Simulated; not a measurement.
# C₂H₄BrClSi: a short trajectory

Aim: follow C₂H₄BrClSi for 50 steps with a Nosé-Hoover thermostat (700 K) and see how far bonds stretch and how energy moves between motion and potential.

Program: an electronic-structure code, Gaussian basis. Level of theory: PBE/6-31G* with D4 dispersion. These are calculated values, not measurements.

## Step 1: The geometry

The structure was relaxed beforehand with PBE0-D4/def2-TZVP.

SMILES `C=C[SiH](Cl)Br`, 9 atoms, charge 0, spin multiplicity 1.

Atoms are counted from 1 here; the program's logs count them from 0.

Bond lengths: C1–C2 1.330 Å, C1–H6 1.087 Å, C1–H7 1.086 Å, C2–Si3 1.840 Å, C2–H8 1.087 Å, Si3–Cl4 2.047 Å, Si3–Br5 2.214 Å, Si3–H9 1.477 Å. Angles: C2–C1–H6 121.8°, C2–C1–H7 122.1°, H6–C1–H7 116.1°, C1–C2–Si3 120.7°, C1–C2–H8 119.7°, Si3–C2–H8 119.6°, C2–Si3–Cl4 110.5°, C2–Si3–Br5 110.2°, C2–Si3–H9 111.0°, Cl4–Si3–Br5 108.2°, Cl4–Si3–H9 108.6°, Br5–Si3–H9 108.3°.

## Step 2: The run

Contents of in.yaml:

```yaml
crystal:
  periodic: [false, false, false]
  atoms:
    - {symbol: C, position_ang: [-1.391655, -0.751319, -0.197571]}
    - {symbol: C, position_ang: [-0.613618, 0.143249, 0.405514]}
    - {symbol: Si, position_ang: [1.133153, 0.376091, -0.122681]}
    - {symbol: Cl, position_ang: [1.449962, 2.307820, -0.722898]}
    - {symbol: Br, position_ang: [2.505274, -0.059597, 1.560011]}
    - {symbol: H, position_ang: [-1.028598, -1.367339, -1.015820]}
    - {symbol: H, position_ang: [-2.424789, -0.909870, 0.097355]}
    - {symbol: H, position_ang: [-1.012428, 0.740427, 1.222091]}
    - {symbol: H, position_ang: [1.471098, -0.525862, -1.243001]}
basis:
  gaussian: {orbitals: "6-31G*"}
hamiltonian: {xc: {name: PBE}, dispersion: d4}
md: {timestep: 1 fs, n_steps: 50, ensemble: nvt_nose_hoover, temperature: 700, initial_velocities: maxwell_boltzmann, seed: 513}
```

Run with:

```
dft run in.yaml --threads 4 --pin off --events-out ev --progress --plain --max-ram 10444MiB
```

Log:

```text
Functional definition: PBE
  name "PBE"
  cite "Perdew, Burke & Ernzerhof, Phys. Rev. Lett. 77, 3865 (1996) doi:10.1103/PhysRevLett.77.3865"
  parent pbe
  parameter kappa = 0.804
  parameter beta = 0.06672455060314922
  exchange = pbe_x(kappa = kappa, mu = beta*pi^2/3)
  correlation = pbe_c(beta = beta)
1289 factors; their error is unknown
mean field evaluation 1: about -92550.4155 eV, gradient 4.7e1 eV
mean field evaluation 2: about -92540.9987 eV, gradient 7.3e1 eV
mean field evaluation 4: about -92556.1133 eV, gradient 5.0e0 eV
mean field evaluation 8: about -92556.1751 eV, gradient 1.4e-1 eV
mean field evaluation 16: about -92556.0940 eV, gradient 3.6e-4 eV
mean field -92556.09400202 eV, -3401.3737178003 hartree, gradient 2.0e-5 eV, S^2 0.000000; 0 other end points of the search recorded, 0 dependent functions left out
the calculation of the forces begins
reference -92556.09403383 eV, -3401.3737189694 hartree; 41, 41 occupied and 70, 70 virtual orbitals, 1289 factors
md step     0: t =     0.00 fs  T =   700.0 K  F+E_penalty+E_count = -92556.36293413 eV  E_kin = 0.633374 eV  conserved = -92555.72956013 eV  (29 SCF iters)
these checks for a lower state are left out or cut short: starts, cluster_reference, orbital_swaps, neighbouring_geometries, increment
1289 factors; their error is unknown
mean field -92556.07769678 eV, -3401.3731185940 hartree, gradient 2.1e-5 eV, S^2 0.000000; 0 other end points of the search recorded, 0 dependent functions left out
the calculation of the forces begins
reference -92556.07772856 eV, -3401.3731197618 hartree; 41, 41 occupied and 70, 70 virtual orbitals, 1289 factors
md step     1: t =     1.00 fs  T =   684.0 K  F+E_penalty+E_count = -92556.34698307 eV  E_kin = 0.618858 eV  conserved = -92555.72812546 eV  (30 SCF iters, 3 dispersion substeps)
these checks for a lower state are left out or cut short: starts, cluster_reference, orbital_swaps, neighbouring_geometries, increment
1289 factors; their error is unknown
mean field evaluation 32: about -92556.0151 eV, gradient 2.0e-5 eV
mean field -92556.01509498 eV, -3401.3708180200 hartree, gradient 2.0e-5 eV, S^2 0.000000; 0 other end points of the search recorded, 0 dependent functions left out
the calculation of the forces begins
reference -92556.01512676 eV, -3401.3708191881 hartree; 41, 41 occupied and 70, 70 virtual orbitals, 1289 factors
md step     2: t =     2.00 fs  T =   618.6 K  F+E_penalty+E_count = -92556.28470801 eV  E_kin = 0.559759 eV  conserved = -92555.72495346 eV  (31 SCF iters, 3 dispersion substeps)
[... from here on, the SCF cycles and remarks between the steps are left out ...]
md step     3: t =     3.00 fs  T =   552.0 K  F+E_penalty+E_count = -92556.22296967 eV  E_kin = 0.499469 eV  conserved = -92555.72352100 eV  (31 SCF iters, 3 dispersion substeps)
md step     4: t =     4.00 fs  T =   509.3 K  F+E_penalty+E_count = -92556.18503679 eV  E_kin = 0.460822 eV  conserved = -92555.72426918 eV  (30 SCF iters, 3 dispersion substeps)
md step     5: t =     5.00 fs  T =   479.7 K  F+E_penalty+E_count = -92556.16010758 eV  E_kin = 0.434041 eV  conserved = -92555.72617643 eV  (30 SCF iters, 3 dispersion substeps)
md step     6: t =     6.00 fs  T =   433.4 K  F+E_penalty+E_count = -92556.11948449 eV  E_kin = 0.392173 eV  conserved = -92555.72749976 eV  (31 SCF iters, 3 dispersion substeps)
md step     7: t =     7.00 fs  T =   355.1 K  F+E_penalty+E_count = -92556.04670604 eV  E_kin = 0.321344 eV  conserved = -92555.72564462 eV  (31 SCF iters, 3 dispersion substeps)
md step     8: t =     8.00 fs  T =   278.8 K  F+E_penalty+E_count = -92555.97336146 eV  E_kin = 0.252220 eV  conserved = -92555.72152752 eV  (32 SCF iters, 3 dispersion substeps)
md step     9: t =     9.00 fs  T =   261.8 K  F+E_penalty+E_count = -92555.95817040 eV  E_kin = 0.236926 eV  conserved = -92555.72174912 eV  (32 SCF iters, 3 dispersion substeps)
md step    10: t =    10.00 fs  T =   299.7 K  F+E_penalty+E_count = -92555.99709769 eV  E_kin = 0.271188 eV  conserved = -92555.72656867 eV  (31 SCF iters, 3 dispersion substeps)
md step    11: t =    11.00 fs  T =   324.9 K  F+E_penalty+E_count = -92556.02165976 eV  E_kin = 0.294020 eV  conserved = -92555.72850397 eV  (31 SCF iters, 3 dispersion substeps)
md step    12: t =    12.00 fs  T =   304.3 K  F+E_penalty+E_count = -92556.00026996 eV  E_kin = 0.275337 eV  conserved = -92555.72603426 eV  (31 SCF iters, 3 dispersion substeps)
md step    13: t =    13.00 fs  T =   269.7 K  F+E_penalty+E_count = -92555.96593987 eV  E_kin = 0.244051 eV  conserved = -92555.72323592 eV  (31 SCF iters, 3 dispersion substeps)
md step    14: t =    14.00 fs  T =   265.0 K  F+E_penalty+E_count = -92555.96078876 eV  E_kin = 0.239819 eV  conserved = -92555.72257541 eV  (31 SCF iters, 3 dispersion substeps)
md step    15: t =    15.00 fs  T =   302.5 K  F+E_penalty+E_count = -92555.99576261 eV  E_kin = 0.273684 eV  conserved = -92555.72399131 eV  (31 SCF iters, 3 dispersion substeps)
md step    16: t =    16.00 fs  T =   358.3 K  F+E_penalty+E_count = -92556.04850781 eV  E_kin = 0.324194 eV  conserved = -92555.72661860 eV  (31 SCF iters, 3 dispersion substeps)
md step    17: t =    17.00 fs  T =   391.7 K  F+E_penalty+E_count = -92556.07970968 eV  E_kin = 0.354450 eV  conserved = -92555.72804326 eV  (31 SCF iters, 3 dispersion substeps)
md step    18: t =    18.00 fs  T =   386.5 K  F+E_penalty+E_count = -92556.07191215 eV  E_kin = 0.349728 eV  conserved = -92555.72549743 eV  (30 SCF iters, 3 dispersion substeps)
md step    19: t =    19.00 fs  T =   381.2 K  F+E_penalty+E_count = -92556.06353749 eV  E_kin = 0.344941 eV  conserved = -92555.72246279 eV  (31 SCF iters, 3 dispersion substeps)
md step    20: t =    20.00 fs  T =   414.1 K  F+E_penalty+E_count = -92556.09532762 eV  E_kin = 0.374718 eV  conserved = -92555.72508344 eV  (30 SCF iters, 3 dispersion substeps)
md step    21: t =    21.00 fs  T =   450.8 K  F+E_penalty+E_count = -92556.13161815 eV  E_kin = 0.407897 eV  conserved = -92555.72888897 eV  (30 SCF iters, 3 dispersion substeps)
md step    22: t =    22.00 fs  T =   438.1 K  F+E_penalty+E_count = -92556.11833621 eV  E_kin = 0.396408 eV  conserved = -92555.72783963 eV  (31 SCF iters, 3 dispersion substeps)
md step    23: t =    23.00 fs  T =   386.2 K  F+E_penalty+E_count = -92556.06718802 eV  E_kin = 0.349443 eV  conserved = -92555.72437539 eV  (31 SCF iters, 3 dispersion substeps)
md step    24: t =    24.00 fs  T =   345.2 K  F+E_penalty+E_count = -92556.02773885 eV  E_kin = 0.312314 eV  conserved = -92555.72272428 eV  (31 SCF iters, 3 dispersion substeps)
md step    25: t =    25.00 fs  T =   342.6 K  F+E_penalty+E_count = -92556.02571043 eV  E_kin = 0.310025 eV  conserved = -92555.72364613 eV  (31 SCF iters, 3 dispersion substeps)
md step    26: t =    26.00 fs  T =   364.3 K  F+E_penalty+E_count = -92556.04704403 eV  E_kin = 0.329653 eV  conserved = -92555.72606685 eV  (31 SCF iters, 3 dispersion substeps)
md step    27: t =    27.00 fs  T =   370.7 K  F+E_penalty+E_count = -92556.05414472 eV  E_kin = 0.335373 eV  conserved = -92555.72822382 eV  (31 SCF iters, 3 dispersion substeps)
md step    28: t =    28.00 fs  T =   331.8 K  F+E_penalty+E_count = -92556.01704319 eV  E_kin = 0.300176 eV  conserved = -92555.72709406 eV  (30 SCF iters, 3 dispersion substeps)
md step    29: t =    29.00 fs  T =   271.0 K  F+E_penalty+E_count = -92555.95684273 eV  E_kin = 0.245196 eV  conserved = -92555.72256808 eV  (32 SCF iters, 3 dispersion substeps)
md step    30: t =    30.00 fs  T =   252.3 K  F+E_penalty+E_count = -92555.93836873 eV  E_kin = 0.228268 eV  conserved = -92555.72165583 eV  (32 SCF iters, 3 dispersion substeps)
md step    31: t =    31.00 fs  T =   287.0 K  F+E_penalty+E_count = -92555.97361199 eV  E_kin = 0.259641 eV  conserved = -92555.72621277 eV  (31 SCF iters, 3 dispersion substeps)
md step    32: t =    32.00 fs  T =   313.7 K  F+E_penalty+E_count = -92555.99918776 eV  E_kin = 0.283838 eV  conserved = -92555.72838977 eV  (31 SCF iters, 3 dispersion substeps)
md step    33: t =    33.00 fs  T =   296.7 K  F+E_penalty+E_count = -92555.98053932 eV  E_kin = 0.268452 eV  conserved = -92555.72597213 eV  (31 SCF iters, 3 dispersion substeps)
md step    34: t =    34.00 fs  T =   266.1 K  F+E_penalty+E_count = -92555.94925173 eV  E_kin = 0.240732 eV  conserved = -92555.72321450 eV  (31 SCF iters, 3 dispersion substeps)
md step    35: t =    35.00 fs  T =   264.4 K  F+E_penalty+E_count = -92555.94641522 eV  E_kin = 0.239253 eV  conserved = -92555.72265276 eV  (31 SCF iters, 3 dispersion substeps)
md step    36: t =    36.00 fs  T =   302.8 K  F+E_penalty+E_count = -92555.98157668 eV  E_kin = 0.273976 eV  conserved = -92555.72397626 eV  (31 SCF iters, 3 dispersion substeps)
md step    37: t =    37.00 fs  T =   359.0 K  F+E_penalty+E_count = -92556.03370569 eV  E_kin = 0.324799 eV  conserved = -92555.72635306 eV  (30 SCF iters, 3 dispersion substeps)
md step    38: t =    38.00 fs  T =   395.5 K  F+E_penalty+E_count = -92556.06689501 eV  E_kin = 0.357882 eV  conserved = -92555.72771636 eV  (30 SCF iters, 3 dispersion substeps)
md step    39: t =    39.00 fs  T =   397.8 K  F+E_penalty+E_count = -92556.06498332 eV  E_kin = 0.359931 eV  conserved = -92555.72511292 eV  (31 SCF iters, 3 dispersion substeps)
md step    40: t =    40.00 fs  T =   407.5 K  F+E_penalty+E_count = -92556.06873303 eV  E_kin = 0.368735 eV  conserved = -92555.72147314 eV  (30 SCF iters, 3 dispersion substeps)
md step    41: t =    41.00 fs  T =   471.5 K  F+E_penalty+E_count = -92556.12755005 eV  E_kin = 0.426659 eV  conserved = -92555.72394711 eV  (31 SCF iters, 3 dispersion substeps)
md step    42: t =    42.00 fs  T =   555.4 K  F+E_penalty+E_count = -92556.20637747 eV  E_kin = 0.502541 eV  conserved = -92555.72877613 eV  (31 SCF iters, 3 dispersion substeps)
md step    43: t =    43.00 fs  T =   589.1 K  F+E_penalty+E_count = -92556.23461084 eV  E_kin = 0.533013 eV  conserved = -92555.72866621 eV  (31 SCF iters, 3 dispersion substeps)
md step    44: t =    44.00 fs  T =   565.5 K  F+E_penalty+E_count = -92556.20767820 eV  E_kin = 0.511677 eV  conserved = -92555.72524065 eV  (31 SCF iters, 3 dispersion substeps)
md step    45: t =    45.00 fs  T =   531.5 K  F+E_penalty+E_count = -92556.17260969 eV  E_kin = 0.480914 eV  conserved = -92555.72302428 eV  (31 SCF iters, 3 dispersion substeps)
md step    46: t =    46.00 fs  T =   523.2 K  F+E_penalty+E_count = -92556.16329815 eV  E_kin = 0.473423 eV  conserved = -92555.72324160 eV  (30 SCF iters, 3 dispersion substeps)
md step    47: t =    47.00 fs  T =   538.8 K  F+E_penalty+E_count = -92556.17711328 eV  E_kin = 0.487474 eV  conserved = -92555.72508902 eV  (30 SCF iters, 3 dispersion substeps)
md step    48: t =    48.00 fs  T =   547.9 K  F+E_penalty+E_count = -92556.18544402 eV  E_kin = 0.495787 eV  conserved = -92555.72726808 eV  (31 SCF iters, 3 dispersion substeps)
md step    49: t =    49.00 fs  T =   519.1 K  F+E_penalty+E_count = -92556.15710088 eV  E_kin = 0.469689 eV  conserved = -92555.72717365 eV  (31 SCF iters, 3 dispersion substeps)
these checks for a lower state are left out or cut short: starts, cluster_reference, orbital_swaps, neighbouring_geometries, increment
1289 factors; their error is unknown
mean field -92555.83104440 eV, -3401.3640542861 hartree, gradient 2.4e-5 eV, S^2 0.000000; 0 other end points of the search recorded, 0 dependent functions left out
the calculation of the forces begins
reference -92555.83107601 eV, -3401.3640554476 hartree; 41, 41 occupied and 70, 70 virtual orbitals, 1289 factors
1289 factors; their error is unknown
mean field evaluation 416: about -92555.8908 eV, gradient 3.1e0 eV
mean field -92555.83104440 eV, -3401.3640542861 hartree, gradient 2.7e-5 eV, S^2 0.000000; 1 other end points of the search recorded, 0 dependent functions left out
the calculation of the forces begins
reference -92555.83107601 eV, -3401.3640554476 hartree; 41, 41 occupied and 70, 70 virtual orbitals, 1289 factors
md step    50: t =    50.00 fs  T =   459.1 K  F+E_penalty+E_count = -92556.09723644 eV  E_kin = 0.415406 eV  conserved = -92555.72359428 eV  (30 SCF iters, 3 dispersion substeps)
Total energy: -92556.09726805 eV, -3401.3738378248 hartree
Atom 0 at    -1.321995    -1.007124    -0.052565 Å, force    -0.373631     1.869653     1.330444 eV/Å
Atom 1 at    -0.718693     0.166640     0.346138 Å, force     0.426963    -2.047504    -0.771224 eV/Å
Atom 2 at     1.077198     0.429859    -0.087473 Å, force    -0.884767     0.198058    -1.559985 eV/Å
Atom 3 at     1.580910     2.362226    -0.711214 Å, force    -0.193618    -0.023551     0.132316 eV/Å
Atom 4 at     2.475343    -0.061711     1.526406 Å, force     0.348470    -0.335745     0.437603 eV/Å
Atom 5 at    -0.821095    -1.693784    -0.711637 Å, force     0.139054    -0.557485    -0.463046 eV/Å
Atom 6 at    -2.344261    -1.252172     0.352781 Å, force     0.825744     0.010122    -0.579139 eV/Å
Atom 7 at    -1.212964     0.779005     1.046245 Å, force    -0.866703     1.003417     1.026984 eV/Å
Atom 8 at     1.131994    -0.370241    -1.375129 Å, force     0.578488    -0.116964     0.446048 eV/Å
Dipole moment:    -0.410972    -0.360571     0.078286 e Å
```

Run time: 63 s. Hardware: 4 threads of Arm Neoverse V2, shared host.

## Step 3: Frames and traces

One row in 4; energies are counted from the first frame:

```tsv
time (fs)	T (K)	potential (meV)	conserved (meV)	C2–H8 (Å)
0.0	700	0.0	0.00	1.087
4.0	509	177.9	5.29	1.150
8.0	279	389.6	8.03	1.049
12.0	304	362.7	3.53	1.128
16.0	358	314.4	2.94	1.117
20.0	414	267.6	4.48	1.051
24.0	345	335.2	6.84	1.154
28.0	332	345.9	2.47	1.069
32.0	314	363.7	1.17	1.093
36.0	303	381.4	5.58	1.146
40.0	408	294.2	8.09	1.040
44.0	566	155.3	4.32	1.139
48.0	548	177.5	2.29	1.113
```

Positions (Å) and forces (eV/Å) at 50.0 fs:

```xyz
9

C    -1.322   -1.007   -0.053   -0.374    1.870    1.330
C    -0.719    0.167    0.346    0.427   -2.048   -0.771
Si    1.077    0.430   -0.087   -0.885    0.198   -1.560
Cl    1.581    2.362   -0.711   -0.194   -0.024    0.132
Br    2.475   -0.062    1.526    0.348   -0.336    0.438
H    -0.821   -1.694   -0.712    0.139   -0.557   -0.463
H    -2.344   -1.252    0.353    0.826    0.010   -0.579
H    -1.213    0.779    1.046   -0.867    1.003    1.027
H     1.132   -0.370   -1.375    0.578   -0.117    0.446
```

## Step 4: Results

| quantity | value |
| --- | --- |
| length | 50 steps of 1.0 fs |
| temperature, first and last frame | 700, 459 K |
| temperature, second half | mean 405 K, from 252 to 589 K |
| swing of the potential | 425 meV |
| largest change of the conserved energy | 8.09 meV |
| range of C2–H8 | 1.040 to 1.158 Å |

**Reading.** The temperature starts at 700 K and ranges from 252 to 700 K; in so small a system it swings widely. The conserved energy moves by 8.09 meV, 1.9 % of the potential's swing, so the step is short enough for this stretch. C2–H8 swings most, by 0.12 Å; no bond breaks. A run of 50 fs gives no averages.
